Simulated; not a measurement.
# C₃H₆B₂: inputs that go wrong

3 inputs were typed for C₃H₆B₂. Each is run as it stands; the log then has to tell whether the result can be used.

Method: the settings change from run to run; program: unnamed code, Gaussian basis.

## (1) The relaxed structure

An earlier PBE0-D4 in a triple-zeta def2 set relaxation fixed the geometry.

11 atoms, charge 0, spin multiplicity 1.

Atoms are counted from 1 here; the program's logs count them from 0.

Bond lengths: B1–C2 1.493 Å, B1–H6 1.197 Å, B1–H7 1.196 Å, C2–C3 1.364 Å, C2–B5 1.533 Å, C3–C4 1.500 Å, C3–B5 1.755 Å, C3–H8 1.090 Å, C4–B5 1.572 Å, C4–H9 1.087 Å, C4–H10 1.089 Å, B5–H11 1.191 Å. Angles: C2–B1–H6 120.0°, C2–B1–H7 120.2°, H6–B1–H7 119.5°, B1–C2–C3 149.2°, B1–C2–B5 133.0°, C3–C2–B5 74.3°, C2–C3–C4 106.9°, C2–C3–B5 57.3°, C2–C3–H8 126.0°, C4–C3–B5 57.1°, C4–C3–H8 125.5°, B5–C3–H8 144.1°, C3–C4–B5 69.6°, C3–C4–H9 112.6°, C3–C4–H10 118.6°, B5–C4–H9 116.4°, B5–C4–H10 121.0°, H9–C4–H10 112.3° and more.

## (2) Input 1

in.yaml reads:

```yaml
crystal:
  periodic: [false, false, false]
  atoms:
    - {symbol: B, position_ang: [-2.076059, -0.230584, 0.264529]}
    - {symbol: C, position_ang: [-0.587831, -0.131921, 0.192288]}
    - {symbol: C, position_ang: [0.591077, 0.233287, 0.772975]}
    - {symbol: C, position_ang: [1.687422, -0.225983, -0.141377]}
    - {symbol: B, position_ang: [0.389482, 0.102718, -0.965775]}
    - {symbol: H, position_ang: [-2.588484, -1.192186, 0.759050]}
    - {symbol: H, position_ang: [-2.760782, 0.596969, -0.261552]}
    - {symbol: H, position_ang: [0.707550, 0.936549, 1.597741]}
    - {symbol: H, position_ang: [1.924043, -1.278668, -0.012510]}
    - {symbol: H, position_ang: [2.581109, 0.389501, -0.233165]}
    - {symbol: H, position_ang: [0.197773, 0.743420, -1.951704]}
basis:
  gaussian: {orbitals: def2-TZVPP}
hamiltonian: {xc: {name: HF}}
correlation: {active_space: {window: {electrons: 3, orbitals: 2}}}
scf: {lower_state_search: light}
```

Run with:

```sh
$ dft run in.yaml --threads 2 --pin off --events-out ev --progress --plain --max-ram 4352MiB
```

Output:

```text
Functional definition: HF
  name "HF"
  cite "Fock, Z. Phys. 61, 126 (1930) doi:10.1007/BF01340294"
  parent pbe
  exchange = exact_x
  correlation = 0
1407 factors; integrals over basis functions are off by at most 9.8e-4 eV
mean field evaluation 1: about -4525.2555 eV, gradient 3.5e1 eV
mean field evaluation 2: about -4525.4780 eV, gradient 3.5e1 eV
mean field evaluation 4: about -4529.2017 eV, gradient 4.1e0 eV
mean field evaluation 8: about -4529.2669 eV, gradient 2.6e-1 eV
mean field -4529.26744149 eV, -166.4475084271 hartree, gradient 1.6e-6 eV, S^2 0.000000; 0 other end points of the search recorded, 0 dependent functions left out
reference -4529.26744149 eV, -166.4475084271 hartree; 17, 17 occupied and 222, 222 virtual orbitals, 1407 factors
Error: 3 electrons in 2 orbitals form no window around the highest filled level of the reference
```

Wall time 3.4 s (2 threads of Arm Neoverse V1, shared host); peak memory 0.55 GiB.

Diagnosis: The run stopped with an error. The active space doesn't fit the electrons. To mend it, choose a window whose electrons and orbitals fit the reference.

## (3) Input 2

in.yaml reads:

```yaml
crystal:
  periodic: [false, false, false]
  atoms:
    - {symbol: B, position_ang: [-2.008346, -0.340338, 0.342122]}
    - {symbol: C, position_ang: [-0.646923, -0.119443, 0.320706]}
    - {symbol: C, position_ang: [0.457001, 0.151353, 0.766642]}
    - {symbol: C, position_ang: [1.723588, -0.324651, -0.019516]}
    - {symbol: B, position_ang: [0.390043, 0.088192, -0.958903]}
    - {symbol: H, position_ang: [-2.546217, -1.164771, 0.763633]}
    - {symbol: H, position_ang: [-2.712548, 0.587723, -0.323316]}
    - {symbol: H, position_ang: [0.652629, 0.977897, 1.681609]}
    - {symbol: H, position_ang: [1.851903, -1.215989, 0.020405]}
    - {symbol: H, position_ang: [2.640008, 0.331895, -0.171458]}
    - {symbol: H, position_ang: [0.243229, 0.647306, -1.928372]}
basis:
  gaussian: {orbitals: def2-TZVPD}
magnetization: {spin_polarized: true, initial_magnetization: 6}
hamiltonian: {xc: {name: revPBE}}
output: {forces: true}
```

Launched as before.

Output:

```text
Functional definition: revPBE
  name "revPBE"
  cite "Zhang & Yang, Phys. Rev. Lett. 80, 890 (1998) doi:10.1103/PhysRevLett.80.890"
  cite "Perdew, Burke & Ernzerhof, Phys. Rev. Lett. 77, 3865 (1996) doi:10.1103/PhysRevLett.77.3865"
  parameter kappa = 1.245
  parameter beta = 0.06672455060314922
  exchange = pbe_x(kappa = kappa, mu = beta*pi^2/3)
  correlation = pbe_c(beta = beta)
1158 factors; their error is unknown
mean field evaluation 1: about -4526.6132 eV, gradient 5.3e1 eV
mean field evaluation 2: about -4436.8913 eV, gradient 1.2e2 eV
mean field evaluation 4: about -4539.6632 eV, gradient 2.2e1 eV
mean field evaluation 8: about -4542.3177 eV, gradient 5.3e-1 eV
mean field evaluation 16: about -4542.2903 eV, gradient 2.1e-3 eV
mean field evaluation 32: about -4536.5743 eV, gradient 1.8e1 eV
mean field -4542.29034435 eV, -166.9260912800 hartree, gradient 3.5e-5 eV, S^2 12.009528; 4 other end points of the search recorded, 0 dependent functions left out
the calculation of the forces begins
reference -4542.29045191 eV, -166.9260952327 hartree; 20, 14 occupied and 219, 225 virtual orbitals, 1158 factors
Total energy: -4542.29045191 eV, -166.9260952327 hartree
Atom 0 at    -2.008346    -0.340338     0.342122 Å, force    -1.919061     1.815733    -1.349784 eV/Å
Atom 1 at    -0.646923    -0.119443     0.320706 Å, force    -7.704908    -0.849232    -4.901496 eV/Å
Atom 2 at     0.457001     0.151353     0.766642 Å, force    12.596613     3.195995     7.729393 eV/Å
Atom 3 at     1.723588    -0.324651    -0.019516 Å, force     1.082796    11.729434     0.764245 eV/Å
Atom 4 at     0.390043     0.088192    -0.958903 Å, force    -1.485314    -0.729865    -1.481579 eV/Å
Atom 5 at    -2.546217    -1.164771     0.763633 Å, force    -3.432175    -3.083916     1.536729 eV/Å
Atom 6 at    -2.712548     0.587723    -0.323316 Å, force    -0.551523    -0.286335     0.204237 eV/Å
Atom 7 at     0.652629     0.977897     1.681609 Å, force     0.142875    -0.923155    -1.249045 eV/Å
Atom 8 at     1.851903    -1.215989     0.020405 Å, force     2.093845   -11.465588     0.482593 eV/Å
Atom 9 at     2.640008     0.331895    -0.171458 Å, force    -1.223677    -0.465707    -0.055309 eV/Å
Atom 10 at     0.243229     0.647306    -1.928372 Å, force     0.400527     1.062637    -1.679984 eV/Å
Dipole moment:     0.709929     0.065618     0.034664 e Å
```

Wall time 15 s (2 threads of Arm Neoverse V1, shared host); peak memory 0.52 GiB.

**Diagnosis.** It ended without an error, which proves nothing about the input. The spin is set far too high for this molecule. Its coordinates are also moved off the relaxed structure. It asks for 6 unpaired electrons; the ground state has 0. Its energy belongs to an excited spin state, not the ground state. Cure: set initial_magnetization back to that of the ground state.

## (4) Input 3

in.yaml reads:

```yaml
crystal:
  periodic: [false, false, false]
  atoms:
    - {symbol: B, position_ang: [-4.567329, -0.507285, 0.581965]}
    - {symbol: C, position_ang: [-1.293228, -0.290227, 0.423034]}
    - {symbol: C, position_ang: [1.300370, 0.513232, 1.700545]}
    - {symbol: C, position_ang: [3.712329, -0.497162, -0.311030]}
    - {symbol: B, position_ang: [0.856860, 0.225979, -2.124705]}
    - {symbol: H, position_ang: [-5.694666, -2.622809, 1.669910]}
    - {symbol: H, position_ang: [-6.073721, 1.313331, -0.575414]}
    - {symbol: H, position_ang: [1.556610, 2.060408, 3.515031]}
    - {symbol: H, position_ang: [4.232895, -2.813070, -0.027523]}
    - {symbol: H, position_ang: [5.678440, 0.856902, -0.512964]}
    - {symbol: H, position_ang: [0.435100, 1.635524, -4.293749]}
basis:
  gaussian: {orbitals: pcseg-2}
hamiltonian: {xc: {name: PBE0}, dispersion: d4, pseudopotentials: {relativity: none}}
output: {forces: true}
```

Launched as before.

Output:

```text
Functional definition: PBE0
  name "PBE0"
  cite "Adamo & Barone, J. Chem. Phys. 110, 6158 (1999) doi:10.1063/1.478522"
  cite "Perdew, Burke & Ernzerhof, Phys. Rev. Lett. 77, 3865 (1996) doi:10.1103/PhysRevLett.77.3865"
  parent pbe
  parameter a = 0.25
  parameter kappa = 0.804
  parameter beta = 0.06672455060314922
  exchange = (1 - a)*pbe_x(kappa = kappa, mu = beta*pi^2/3) + a*exact_x
  correlation = pbe_c(beta = beta)
1148 factors; their error is unknown
mean field evaluation 1: about -4491.5862 eV, gradient 4.0e1 eV
mean field evaluation 2: about -4233.4728 eV, gradient 2.2e2 eV
mean field evaluation 4: about -4364.0744 eV, gradient 1.6e2 eV
mean field evaluation 8: about -4504.4144 eV, gradient 6.5e-1 eV
mean field evaluation 16: about -4504.3711 eV, gradient 1.5e-5 eV
mean field evaluation 32: about -4503.6791 eV, gradient 8.4e0 eV
mean field -4504.37107056 eV, -165.5325836708 hartree, gradient 1.5e-5 eV, S^2 0.000000; 7 other end points of the search recorded, 0 dependent functions left out
the calculation of the forces begins
reference -4504.37114273 eV, -165.5325863230 hartree; 17, 17 occupied and 217, 217 virtual orbitals, 1148 factors
Total energy: -4504.52153994 eV, -165.5381133184 hartree
Atom 0 at    -4.567329    -0.507285     0.581965 Å, force    -0.736977    -0.147543     0.068566 eV/Å
Atom 1 at    -1.293228    -0.290227     0.423034 Å, force     0.780170     0.541689     0.211787 eV/Å
Atom 2 at     1.300370     0.513232     1.700545 Å, force    -0.660801     0.856084     0.955267 eV/Å
Atom 3 at     3.712329    -0.497162    -0.311030 Å, force     1.755093    -0.703349     0.109414 eV/Å
Atom 4 at     0.856860     0.225979    -2.124705 Å, force    -0.406794     0.836588    -1.006243 eV/Å
Atom 5 at    -5.694666    -2.622809     1.669910 Å, force     0.690622     1.268720    -0.664143 eV/Å
Atom 6 at    -6.073721     1.313331    -0.575414 Å, force     0.930784    -1.073418     0.675197 eV/Å
Atom 7 at     1.556610     2.060408     3.515031 Å, force    -0.403542    -1.498442    -1.811091 eV/Å
Atom 8 at     4.232895    -2.813070    -0.027523 Å, force    -0.366314     2.380767    -0.259714 eV/Å
Atom 9 at     5.678440     0.856902    -0.512964 Å, force    -1.870943    -1.494937     0.250749 eV/Å
Atom 10 at     0.435100     1.635524    -4.293749 Å, force     0.288701    -0.966159     1.470211 eV/Å
Dipole moment:     0.102248    -0.161296     0.110943 e Å
```

It took 11 s on 2 threads of Arm Neoverse V1, shared host.

What is wrong: The run converged, but a converged run isn't a right one. The geometry is stretched to more than twice its size. The shortest distance is 2.39 Å (C4–H9), against 1.09 Å in the relaxed molecule. Its energy is no property of the relaxed molecule. Fix: use the relaxed coordinates.

## (5) Summary

```csv
input,level,ended,cause,time
1,HF/def2-TZVPP,stopped by an error,the active space doesn't fit the electrons,3.4 s
2,revPBE/def2-TZVPD,converged,the spin is set far too high for this molecule,15 s
3,PBE0/pcseg-2,converged,the geometry is stretched to more than twice its size,11 s
```

1 stopped by an error, 2 converged. The dangerous case is the input that converges on a wrong geometry, charge, spin, basis or grid: often only a look at the input shows it.
